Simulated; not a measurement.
# Te4Pt3: lattice vibrations and screening, part 2 of 3

The task, for Te4Pt3: relax the cell, relax to small forces and stress, compute its response and get the zone-centre modes.

DFT PBE+D3(BJ), scalar-relativistic, plane waves, PAW. The steps go on from the part before.

### 4 Tight relaxation for the response runs, with the smearing for a metal

The response runs start from a cell at rest, found with their own mesh and filling of the bands.

Input file input.yaml:

```yaml
crystal:
  lattice:
    - [2.0032224348, 1.156561012, 11.6702137339]
    - [-2.0032224348, 1.156561012, 11.6702137339]
    - [0.0, -2.313122024, 11.670213734]
  atoms:
    - { symbol: Te, position: [0.4445822851, 0.4445822851, 0.4445822851] }
    - { symbol: Te, position: [0.5554177149, 0.5554177149, 0.5554177149] }
    - { symbol: Te, position: [0.2940139455, 0.2940139455, 0.2940139455] }
    - { symbol: Te, position: [0.7059860545, 0.7059860545, 0.7059860545] }
    - { symbol: Pt, position: [0.0, 0.0, 0.0] }
    - { symbol: Pt, position: [0.1458885393, 0.1458885393, 0.1458885393] }
    - { symbol: Pt, position: [0.8541114607, 0.8541114607, 0.8541114607] }
basis:
  ecutwfc: 420
kpoints:
  mp_grid: { grid: [6, 6, 6] }
hamiltonian:
  xc: pbe
  dispersion: d3bj
scf:
  occupations: { method: fermi_dirac, width: 0.15 }
output:
  forces: true
  stress: true
  eigenvalues: true
relax:
  adjacent_minimum: "off"
  f_tol: 0.001
  max_steps: 60
  cell: { stress_tol: 0.01 }
```

Started as:

```console
> dft run input.yaml --threads 1 --pin off --max-ram 2560MiB --backend cpu --events-out ev --progress --plain --runs-dir out
```

Output:

```text
Warning: RAYON_NUM_THREADS=1 ignored (pool sized by the plan → 1); use --threads N
basis.fft_grid_basis auto: the FFT boxes are laid along the combinations [[1, 0, -1], [0, 1, -1], [0, 0, 1]] of the cell's own vectors, 4.006, 4.006 and 11.897 Å long. The dense box has 27×27×80 points. Along the cell's own vectors, as sized, it would have 80×80×80, 8.78 times as many. Of the 12 symmetry operations that the crystal satisfies within crystal.symmetry.tolerance (time reversal apart; of a slab, those that keep its plane) the dense box along the cell's own vectors carries 12, and the one as laid loses 8 of those. basis.fft_grid_basis: typed keeps the cell's own vectors: state it where this run's energies or levels are differenced outside the engine with another run's, or held beside a run that keeps those vectors.
band count auto-derived: 72 (N_el = 118.0; filled up to band 59; 71 by the electrons, moments and atoms)
Engine: dft, x86_64-unknown-linux-gnu
Pseudopotentials: kind: paw
Pseudopotential: Te, paw, valence charge 16, recommended cutoff 420 eV (normal), Te.paw
Pseudopotential: Pt, paw, valence charge 18, recommended cutoff 420 eV (normal), Pt.paw
Functional definition: PBE
  parameter kappa = 0.804
  parameter beta = 0.06672455060314922
  exchange = pbe_x(kappa = kappa, mu = beta*pi^2/3)
  correlation = pbe_c(beta = beta)
Crystal: 7 atoms, lattice volume = 162.229 Å³
Basis set: ecut = 420 eV, 3171 PW (Γ), FFT grids on a1−a3, a2−a3, a3, exchange–correlation on 54×54×160 points (8 copies of the dense FFT grid, shifted against one another)
Bands: 72, of which v1, the nominal top of the filled ones, is band 59 counted from 1 (58 counted from 0)
Symmetry: 12 space group operations
Space group: R-3m (ITA 166), of the structure as read, at distance tolerance 5.5e-5 Å
k-points: 32 of 216
Non-local potential: Te, projectors of the file, l = 0: 2, l = 1: 2, l = 2: 2, l = 3: 2
Non-local potential: Pt, projectors of the file, l = 0: 3, l = 1: 2, l = 2: 2, l = 3: 1
PAW form: soft (Blöchl's): semilocal exchange-correlation on the pseudo side does not see the compensation charge
PAW one-centre angular grid: Te, 590 points (default); XC on 64 Gauss nodes
PAW one-centre angular grid: Pt, 590 points (default); XC on 64 Gauss nodes
Initial density: superposition of atomic densities (neutral atoms: chi_scale 0, normalization atom), corrected by the library's trained network
Initial wavefunctions: pseudopotential atomic-orbital guess
Functional: x = pbe(κ = 0.804, μ = 0.2195149727645171), c = pbe(β = 0.06672455060314922)
SCF iter   1: F=—  HF=-65495.499587 eV  |F-HF|=—  |Δ(HF+E_count)|=         —  Δρ=3.15e-3  dr2=5.74e-2  ethr=1.77e-3  ⟨swp⟩=6.4  Hψ=8710  notcnv=0  defer=21
preconditioner: auto → LDOS  [metal: Δε(μ)=0.063 eV  Ē_g=9.114 eV  σ=0.150 eV  W_gap=0.10  n_scr=50 (ndim 8)  ℏωp=21.4 eV  f_vac=0.013  D(μ)=2.37/eV (n_scr^D=6)  β→1.0]
SCF iter   2: F=—  HF=-65495.499348 eV  |F-HF|=—  |Δ(HF+E_count)|=   2.39e-4  Δρ=2.14e-3  dr2=1.47e-2  ethr=4.86e-5  ⟨swp⟩=2.0  Hψ=4060  notcnv=0  defer=28
SCF iter   3: F=—  HF=-65495.495617 eV  |F-HF|=—  |Δ(HF+E_count)|=   3.73e-3  Δρ=7.97e-4  dr2=1.75e-3  ethr=1.25e-5  ⟨swp⟩=2.0  Hψ=3762  notcnv=0  defer=28
SCF iter   4: F=—  HF=-65495.495113 eV  |F-HF|=—  |Δ(HF+E_count)|=   5.03e-4  Δρ=1.33e-4  dr2=4.33e-5  ethr=1.49e-6  ⟨swp⟩=2.1  Hψ=3603  notcnv=0  defer=28
SCF iter   5: F=—  HF=-65495.495141 eV  |F-HF|=—  |Δ(HF+E_count)|=   2.75e-5  Δρ=4.72e-5  dr2=4.12e-6  ethr=3.67e-8  ⟨swp⟩=2.0  Hψ=3800  notcnv=0  defer=28
SCF iter   6: F=-65495.495141 eV  HF=-65495.495141 eV  |F-HF|=5.44e-8  |Δ(HF+E_count)|=   2.62e-8  Δρ=7.89e-6  dr2=6.15e-8  ethr=8.47e-11  ⟨swp⟩=10.3  Hψ=13142  notcnv=0
SCF 1 converged in 6 iterations: F = -65495.495141 eV  dr2 = 6.15e-8
relax step   1: F+E_penalty+E_count = -65495.49514072 eV  Δ(F+E_penalty+E_count) = +0.000e0 eV  max|allowed force component| = 7.378e-2 eV/Å  Δτ_max = 0.0000 Å  P = +0.075 GPa  Ω = 162.229 Å³  (6 SCF iters, dr2 threshold 1.00e-7 eV, accepted)
Crystal: 7 atoms, lattice volume = 159.273 Å³
Basis set: ecut = 420 eV, 3129 PW (Γ), FFT grids on a1−a3, a2−a3, a3, exchange–correlation on 54×54×160 points (8 copies of the dense FFT grid, shifted against one another)
Initial density: handed on by an earlier stage of this run
Initial wavefunctions: those handed on with the density
iter 1 solved again at ethr=9.41e-6 eV; its pass at ethr=3.10e-3 eV (dr2=1.11e-2 eV) is discarded
SCF iter   1: F=—  HF=-65495.468766 eV  |F-HF|=—  |Δ(HF+E_count)|=         —  Δρ=3.28e-3  dr2=1.11e-2  ethr=9.41e-6  ⟨swp⟩=2.0  Hψ=11176  notcnv=0
preconditioner: auto → Kerker (q_TF=auto, 2.595 Å⁻¹)  [metal: Δε(μ)=0.014 eV  Ē_g=9.113 eV  σ=0.150 eV  W_gap=0.02  n_scr=50 (ndim 8)  ℏωp=21.6 eV  f_vac=0.006  D(μ)=2.63/eV (n_scr^D=6)]
SCF iter   2: F=—  HF=-65495.468041 eV  |F-HF|=—  |Δ(HF+E_count)|=   7.26e-4  Δρ=1.85e-3  dr2=4.28e-3  ethr=9.41e-6  ⟨swp⟩=1.0  Hψ=2304  notcnv=0
SCF iter   3: F=—  HF=-65495.467789 eV  |F-HF|=—  |Δ(HF+E_count)|=   2.52e-4  Δρ=2.12e-4  dr2=3.18e-4  ethr=3.62e-6  ⟨swp⟩=2.0  Hψ=2653  notcnv=0
SCF iter   4: F=—  HF=-65495.467786 eV  |F-HF|=—  |Δ(HF+E_count)|=   3.04e-6  Δρ=6.86e-5  dr2=6.97e-5  ethr=2.69e-7  ⟨swp⟩=1.1  Hψ=2307  notcnv=0
SCF iter   5: F=—  HF=-65495.467783 eV  |F-HF|=—  |Δ(HF+E_count)|=   3.23e-6  Δρ=3.13e-5  dr2=1.02e-5  ethr=5.91e-8  ⟨swp⟩=1.2  Hψ=2310  notcnv=0
SCF iter   6: F=—  HF=-65495.467782 eV  |F-HF|=—  |Δ(HF+E_count)|=   6.59e-7  Δρ=1.31e-5  dr2=1.61e-6  ethr=8.68e-9  ⟨swp⟩=2.6  Hψ=3704  notcnv=0
SCF iter   7: F=-65495.467782 eV  HF=-65495.467782 eV  |F-HF|=9.23e-8  |Δ(HF+E_count)|=   6.35e-8  Δρ=4.26e-6  dr2=1.32e-7  ethr=2.88e-10  ⟨swp⟩=6.3  Hψ=8900  notcnv=0
SCF 2 converged in 7 iterations: F = -65495.467782 eV  dr2 = 1.32e-7
relax step   2: F+E_penalty+E_count = -65495.46778194 eV  Δ(F+E_penalty+E_count) = +2.736e-2 eV  max|allowed force component| = 3.240e-1 eV/Å  Δτ_max = 0.0642 Å  P = +0.078 GPa  Ω = 159.273 Å³  energy of the carried Pulay correction = +8.515e-4 eV  (7 SCF iters, dr2 threshold 3.40e-7 eV, rejected (line search))
Crystal: 7 atoms, lattice volume = 161.808 Å³
Basis set: ecut = 420 eV, 3159 PW (Γ), FFT grids on a1−a3, a2−a3, a3, exchange–correlation on 54×54×160 points (8 copies of the dense FFT grid, shifted against one another)
iter 1 solved again at ethr=6.81e-6 eV; its pass at ethr=3.10e-3 eV (dr2=8.04e-3 eV) is discarded
SCF iter   1: F=—  HF=-65495.497127 eV  |F-HF|=—  |Δ(HF+E_count)|=         —  Δρ=2.84e-3  dr2=8.03e-3  ethr=6.81e-6  ⟨swp⟩=2.0  Hψ=10957  notcnv=0
preconditioner: auto → LDOS  [metal: Δε(μ)=0.064 eV  Ē_g=9.121 eV  σ=0.150 eV  W_gap=0.11  n_scr=50 (ndim 8)  ℏωp=21.5 eV  f_vac=0.011  D(μ)=2.40/eV (n_scr^D=6)  β→1.0]
SCF iter   2: F=—  HF=-65495.497217 eV  |F-HF|=—  |Δ(HF+E_count)|=   9.02e-5  Δρ=1.13e-3  dr2=2.76e-3  ethr=6.80e-6  ⟨swp⟩=2.0  Hψ=3876  notcnv=0
SCF iter   3: F=—  HF=-65495.496499 eV  |F-HF|=—  |Δ(HF+E_count)|=   7.19e-4  Δρ=4.32e-4  dr2=3.84e-4  ethr=2.34e-6  ⟨swp⟩=2.0  Hψ=3990  notcnv=0
SCF iter   4: F=—  HF=-65495.496394 eV  |F-HF|=—  |Δ(HF+E_count)|=   1.05e-4  Δρ=7.78e-5  dr2=1.00e-5  ethr=3.25e-7  ⟨swp⟩=2.0  Hψ=3886  notcnv=0
SCF iter   5: F=—  HF=-65495.496428 eV  |F-HF|=—  |Δ(HF+E_count)|=   3.41e-5  Δρ=1.84e-5  dr2=5.50e-7  ethr=8.50e-9  ⟨swp⟩=2.0  Hψ=3805  notcnv=0
SCF iter   6: F=—  HF=-65495.496428 eV  |F-HF|=—  |Δ(HF+E_count)|=   6.53e-8  Δρ=3.54e-6  dr2=1.54e-8  ethr=4.66e-10  ⟨swp⟩=2.0  Hψ=3830  notcnv=0
SCF iter   7: F=—  HF=-65495.496428 eV  |F-HF|=—  |Δ(HF+E_count)|=   1.97e-8  Δρ=9.74e-7  dr2=1.43e-9  ethr=1.31e-11  ⟨swp⟩=2.0  Hψ=3525  notcnv=0
SCF iter   8: F=—  HF=-65495.496428 eV  |F-HF|=—  |Δ(HF+E_count)|=  7.71e-10  Δρ=2.63e-7  dr2=1.38e-10  ethr=1.21e-12  ⟨swp⟩=2.0  Hψ=3544  notcnv=0
SCF iter   9: F=—  HF=-65495.496428 eV  |F-HF|=—  |Δ(HF+E_count)|=  3.64e-11  Δρ=6.38e-8  dr2=4.60e-12  ethr=1.00e-12  ⟨swp⟩=1.0  Hψ=2304  notcnv=0
SCF iter  10: F=-65495.496428 eV  HF=-65495.496428 eV  |F-HF|=7.28e-12  |Δ(HF+E_count)|=  7.28e-12  Δρ=2.17e-8  dr2=5.25e-13  ethr=1.00e-12  ⟨swp⟩=5.8  Hψ=8858  notcnv=0
SCF 3 converged in 10 iterations: F = -65495.496428 eV  dr2 = 5.25e-13
relax step   3: F+E_penalty+E_count = -65495.49642814 eV  Δ(F+E_penalty+E_count) = -1.287e-3 eV  max|allowed force component| = 3.437e-2 eV/Å  Δτ_max = 0.0097 Å  P = +0.014 GPa  Ω = 161.808 Å³  energy of the carried Pulay correction = +1.203e-4 eV  (10 SCF iters, accepted)
[... 9 lines left out ...]
relax step   4: F+E_penalty+E_count = -65495.49652354 eV  Δ(F+E_penalty+E_count) = -9.540e-5 eV  max|allowed force component| = 1.021e-2 eV/Å  Δτ_max = 0.0021 Å  P = +0.025 GPa  Ω = 161.640 Å³  energy of the carried Pulay correction = +1.684e-4 eV  (5 SCF iters, dr2 threshold 7.38e-8 eV, accepted)
[... 8 lines left out ...]
relax step   5: F+E_penalty+E_count = -65495.49661028 eV  Δ(F+E_penalty+E_count) = -8.675e-5 eV  max|allowed force component| = 7.655e-3 eV/Å  Δτ_max = 0.0005 Å  P = +0.030 GPa  Ω = 161.688 Å³  energy of the carried Pulay correction = +1.545e-4 eV  (4 SCF iters, dr2 threshold 3.12e-8 eV, accepted)
[... 9 lines left out ...]
relax step   6: F+E_penalty+E_count = -65495.49658012 eV  Δ(F+E_penalty+E_count) = +3.016e-5 eV  max|allowed force component| = 4.235e-3 eV/Å  Δτ_max = 0.0004 Å  P = -0.045 GPa  Ω = 161.793 Å³  energy of the carried Pulay correction = +1.245e-4 eV  (5 SCF iters, dr2 threshold 3.66e-9 eV, rejected (line search))
[... 11 lines left out ...]
relax step   7: F+E_penalty+E_count = -65495.49660624 eV  Δ(F+E_penalty+E_count) = +4.042e-6 eV  max|allowed force component| = 9.099e-4 eV/Å  Δτ_max = 0.0005 Å  P = -0.001 GPa  Ω = 161.733 Å³  energy of the carried Pulay correction = +1.418e-4 eV  (7 SCF iters, accepted)
Initial wavefunctions: pseudopotential atomic-orbital guess (no wavefunctions were taken with the density)
iter 1 solved again at ethr=1.19e-7 eV; its pass at ethr=3.10e-3 eV (dr2=1.41e-4 eV) is discarded
SCF iter   1: F=—  HF=-65495.496453 eV  |F-HF|=—  |Δ(HF+E_count)|=         —  Δρ=6.19e-6  dr2=9.73e-9  ethr=1.19e-7  ⟨swp⟩=4.0  Hψ=14750  notcnv=0
eigensolver tolerance schedule: the retry pair's looser diagonalisation over-reported the residual by 14485.50 of it (diagonalisation noise at 1.26 of the residual, at the tolerance the schedule requests for it); recorded, not acted on — ethr = c·dr2/N_el stays at c = 1.0e-1
preconditioner: auto → LDOS  [metal: Δε(μ)=0.064 eV  Ē_g=9.112 eV  σ=0.150 eV  W_gap=0.11  n_scr=50 (ndim 8)  ℏωp=21.5 eV  f_vac=0.010  D(μ)=2.42/eV (n_scr^D=6)  β→1.0]
SCF iter   2: F=—  HF=-65495.496479 eV  |F-HF|=—  |Δ(HF+E_count)|=   2.61e-5  Δρ=1.28e-6  dr2=1.66e-9  ethr=8.24e-12  ⟨swp⟩=3.4  Hψ=6131  notcnv=0
SCF iter   3: F=—  HF=-65495.496479 eV  |F-HF|=—  |Δ(HF+E_count)|=  9.46e-10  Δρ=2.91e-7  dr2=1.23e-10  ethr=1.41e-12  ⟨swp⟩=2.0  Hψ=4191  notcnv=0
SCF iter   4: F=—  HF=-65495.496479 eV  |F-HF|=—  |Δ(HF+E_count)|=  1.46e-11  Δρ=8.07e-8  dr2=9.13e-12  ethr=1.00e-12  ⟨swp⟩=1.0  Hψ=2304  notcnv=0
SCF iter   5: F=-65495.496479 eV  HF=-65495.496479 eV  |F-HF|=0.00e0  |Δ(HF+E_count)|=  1.46e-11  Δρ=2.82e-8  dr2=1.71e-12  ethr=1.00e-12  ⟨swp⟩=8.2  Hψ=10859  notcnv=0
SCF 8 converged in 5 iterations: F = -65495.496479 eV  dr2 = 1.71e-12
relax step   8: F+E_penalty+E_count = -65495.49647937 eV  Δ(F+E_penalty+E_count) = +1.269e-4 eV  max|allowed force component| = 9.262e-4 eV/Å  Δτ_max = 0.0000 Å  P = -0.001 GPa  Ω = 161.733 Å³  stress off target by 2.18e-3 GPa  SCF on the basis re-selected at this cell (its energy is not comparable with the rows above)  (5 SCF iters)
basis re-selected at this cell: Δ(F+E_penalty+E_count) = +1.269e-4 eV, ΔP = +0.000 GPa vs the last step (what re-selecting the basis moved, of the pressure what is left beyond the Pulay correction that the steps carried, after the strain that the cell walked since its last selection, with what the two solves' SCF thresholds leave and, on support functions, any second-order correction that the steps lacked; it is no measure of the basis error at this ecutwfc). This SCF's stress stands 2.18e-3 GPa from its target on what of the cell is left free (relax.cell.stress_tol is 1.00e-2 GPa) and its largest allowed force component is 9.26e-4 eV/Å (relax.f_tol is 1.00e-3 eV/Å): within both
SCF converged after 5 iterations
Free energy (F): -65495.496479 eV
Harris-Foulkes:  -65495.496479 eV  (|F-HF|=0.00e0)
Internal energy: -65495.314470 eV  (E = F + TS)
E sigma→0 (E₀):  -65495.405475 eV
Entropy (-TS):   -0.182009 eV (-26.001 meV/atom)
Fermi energy:    14.425305 eV
--- Per-component energies (eV) ---
  E_band       = -1593.557556
  E_kinetic    = 2642.984892
  E_local      = -11292.441418  (includes V_loc(G=0)·N_el)
  E_nonlocal   = -642.832779
  E_hartree    = 5708.958058
  E_xc         = -1286.171177
  E_vxc        = -1330.142952  (∫ρ·V_xc dr)
  E_paw        = -47013.451795  (= ΣΔE_a)
  E_vpaw       = -2389.041364  (= ΣTr[D̂ρ^β])
  E_aug_tail   = -0.000081  (compensation charges beyond the density's cutoff)
  E_ewald      = -13608.299748
  E_disp       = -4.060423  (pairwise vdW)
  E_smearing   = -0.182009  (= −TS)
  E_closure    = -0.000000  (closes the sum)
  Σ components = -65495.496479   (vs F -65495.496479, Δ=0.00e0)
--- Forces (eV/Å), atoms counted from 1 ---
  atom   1  Te     0.00000000     0.00000000     0.00058781
  atom   2  Te     0.00000000    -0.00000000    -0.00058781
  atom   3  Te    -0.00000000    -0.00000000    -0.00036517
  atom   4  Te     0.00000000     0.00000000     0.00036517
  atom   5  Pt    -0.00000000    -0.00000000    -0.00000000
  atom   6  Pt     0.00000000    -0.00000000    -0.00092621
  atom   7  Pt    -0.00000000     0.00000000     0.00092621
  max |Σ_I F_I| component: 5.78e-19 eV/Å
--- Stress (GPa, compression-positive) ---
       -0.000152      -0.000000       0.000000
       -0.000000      -0.000152      -0.000000
        0.000000      -0.000000      -0.002178
  P = ⅓ Tr σ = -0.0008 GPa (-0.008 kbar)
--- Band table (eV; the first three rows and the last of 32) ---
  k-point 0: bands = ["-84.5412", "-83.9526", "-83.9318", "-38.7978", "-38.7978", "-38.7248", "-38.3051", "-38.3051", "-38.1755", "-38.1755", "-38.1255", "-38.0321", "-22.9909", "-22.9909", "-22.9902", "-22.9902", "-22.9740", "-22.9740", "-22.9740", "-22.9740", "-22.9717", "-22.9692", "-22.9658", "-22.9658", "-22.9641", "-22.9638", "-22.9605", "-22.9605", "-22.9602", "-22.9602", "-22.9553", "-22.9553", "0.6991", "1.6799", "1.7626", "3.4681", "7.6305", "8.9566", "8.9566", "9.0299", "9.0299", "9.5801", "9.5965", "9.5965", "9.9612", "10.8148", "10.8148", "11.3880", "11.3880", "12.4096", "12.5040", "12.5040", "12.6410", "12.7294", "13.7720", "13.7720", "14.9651", "14.9651", "15.6634", "16.4054", "16.4054", "16.5928", "16.5928", "16.7239", "17.8630", "19.2889", "19.3405", "20.0281", "20.3308", "20.3308", "20.8347", "20.8347"]
  k-point 1: bands = ["-84.5412", "-83.9513", "-83.9330", "-38.7987", "-38.7981", "-38.7247", "-38.3090", "-38.3046", "-38.1984", "-38.1720", "-38.1037", "-38.0328", "-22.9907", "-22.9904", "-22.9904", "-22.9898", "-22.9745", "-22.9739", "-22.9738", "-22.9733", "-22.9713", "-22.9688", "-22.9671", "-22.9650", "-22.9643", "-22.9617", "-22.9615", "-22.9608", "-22.9597", "-22.9591", "-22.9557", "-22.9549", "0.9920", "1.8339", "2.0415", "3.4286", "7.9196", "8.6715", "8.9403", "9.0497", "9.1157", "9.3334", "9.8253", "9.9531", "10.0547", "10.4379", "10.6791", "11.0547", "11.1206", "11.6228", "12.2852", "12.4586", "12.6915", "12.9605", "13.4294", "13.5387", "13.6550", "14.5445", "14.9527", "15.4575", "15.7671", "16.2958", "16.9727", "17.4100", "18.3657", "19.2975", "19.8384", "20.2587", "20.3029", "20.4141", "21.0734", "21.4198"]
  k-point 2: bands = ["-84.5412", "-83.9481", "-83.9362", "-38.8005", "-38.7986", "-38.7246", "-38.3162", "-38.3024", "-38.2289", "-38.1656", "-38.0748", "-38.0363", "-22.9904", "-22.9903", "-22.9894", "-22.9890", "-22.9745", "-22.9743", "-22.9731", "-22.9724", "-22.9720", "-22.9704", "-22.9667", "-22.9637", "-22.9634", "-22.9620", "-22.9607", "-22.9599", "-22.9585", "-22.9577", "-22.9562", "-22.9540", "1.7519", "2.3003", "2.5677", "3.2842", "8.0631", "8.2168", "8.5979", "8.8901", "9.2402", "9.3522", "9.7458", "10.2693", "10.4701", "10.5421", "10.6705", "10.7167", "10.8711", "11.2180", "11.6685", "12.0732", "12.1531", "12.4072", "12.6054", "12.6094", "13.0888", "13.2821", "13.7715", "14.9449", "15.8020", "15.8300", "16.4323", "17.2556", "18.3160", "18.8157", "19.2788", "19.5255", "21.4157", "21.7901", "21.8733", "22.0542"]
  k-point 31: bands = ["-84.5412", "-83.9526", "-83.9318", "-38.7979", "-38.7979", "-38.7248", "-38.3051", "-38.3051", "-38.1755", "-38.1755", "-38.1255", "-38.0322", "-22.9910", "-22.9910", "-22.9901", "-22.9901", "-22.9743", "-22.9743", "-22.9736", "-22.9736", "-22.9717", "-22.9692", "-22.9659", "-22.9659", "-22.9641", "-22.9638", "-22.9606", "-22.9606", "-22.9601", "-22.9601", "-22.9553", "-22.9553", "0.7925", "1.2130", "2.3694", "3.1623", "8.3706", "8.5557", "8.9757", "8.9757", "9.0067", "9.0067", "9.6024", "9.6024", "10.1753", "10.8125", "10.8125", "11.3920", "11.3920", "12.0977", "12.4931", "12.4931", "12.6874", "13.7465", "13.7465", "13.8184", "14.5183", "15.2380", "15.2380", "15.7526", "15.7526", "17.0790", "17.0790", "17.4039", "17.8342", "18.6284", "20.0950", "20.0950", "20.0992", "20.1304", "20.9450", "20.9450"]
--- Relaxed structure (7 steps of the walk, 5 accepted, 1 SCFs on fresh bases) ---
  F+E_penalty+E_count = -65495.49647937 eV   max|allowed force component| = 9.262e-4 eV/Å   (the final SCF, on the basis selected at the relaxed cell)
  cell:  # Å, volume = 161.7327 Å³
    - [2.003711277716612, 1.1568432457355569, 11.628855536648919]
    - [-2.003711277716612, 1.1568432457355569, 11.628855536648919]
    - [-7.638750412628727e-34, -2.313686490968374, 11.628855536698932]
  atoms:
    - { symbol: Te, position: [0.4442750520625464, 0.4442750520625464, 0.44427505206254636] }
    - { symbol: Te, position: [0.5557249479374538, 0.5557249479374538, 0.5557249479374538] }
    - { symbol: Te, position: [0.29379761603529303, 0.29379761603529303, 0.293797616035293] }
    - { symbol: Te, position: [0.706202383964707, 0.706202383964707, 0.7062023839647068] }
    - { symbol: Pt, position: [1.592629182234916e-20, 1.5926291822349135e-20, 1.5926291825725477e-20] }
    - { symbol: Pt, position: [0.14589046434783723, 0.14589046434783723, 0.14589046434783723] }
    - { symbol: Pt, position: [0.8541095356521629, 0.8541095356521629, 0.8541095356521627] }
```

Run time: 1.9 min. Hardware: 1 thread of Intel Xeon Platinum 8488C (Sapphire Rapids), shared host; peak memory 0.65 GiB.

The steps of the relaxation:

| step | E - E(step 1) (eV/cell) | largest force component (eV/Å) | pressure (GPa) | volume (Å³) |
| --- | --- | --- | --- | --- |
| 1 | 0.0000 | 0.0738 | 0.08 | 162.23 |
| 2 | 0.0274 | 0.3240 | 0.08 | 159.27 |
| 3 | -0.0013 | 0.0344 | 0.01 | 161.81 |
| 4 | -0.0014 | 0.0102 | 0.03 | 161.64 |
| 5 | -0.0015 | 0.0077 | 0.03 | 161.69 |
| 6 | -0.0014 | 0.0042 | -0.04 | 161.79 |
| 7 | -0.0015 | 0.0009 | 0.00 | 161.73 |
| 8 | -0.0013 | 0.0009 | 0.00 | 161.73 |

Step 1 is the start. Step 8 repeats the geometry before it on a plane-wave basis chosen anew for that cell, so its energy need not be comparable with the rows above. Steps 2, 6 were tried and not accepted.

Lengths and angles in the start's conventional setting:

|  | before | after | change |
| --- | --- | --- | --- |
| a (Å) | 4.006 | 4.007 | 0.0 % |
| b (Å) | 4.006 | 4.007 | 0.0 % |
| c (Å) | 35.011 | 34.887 | -0.4 % |
| volume (Å³/atom) | 23.18 | 23.10 | -0.3 % |
| shortest distance (Å) | 2.612 | 2.615 | +0.1 % |
| space group (0.01 Å) | R-3m | R-3m | same |

Forces and stress were held to the start's 12 operations: a distortion of lower symmetry was not tested.

(Part 2 of 3 ends here.)
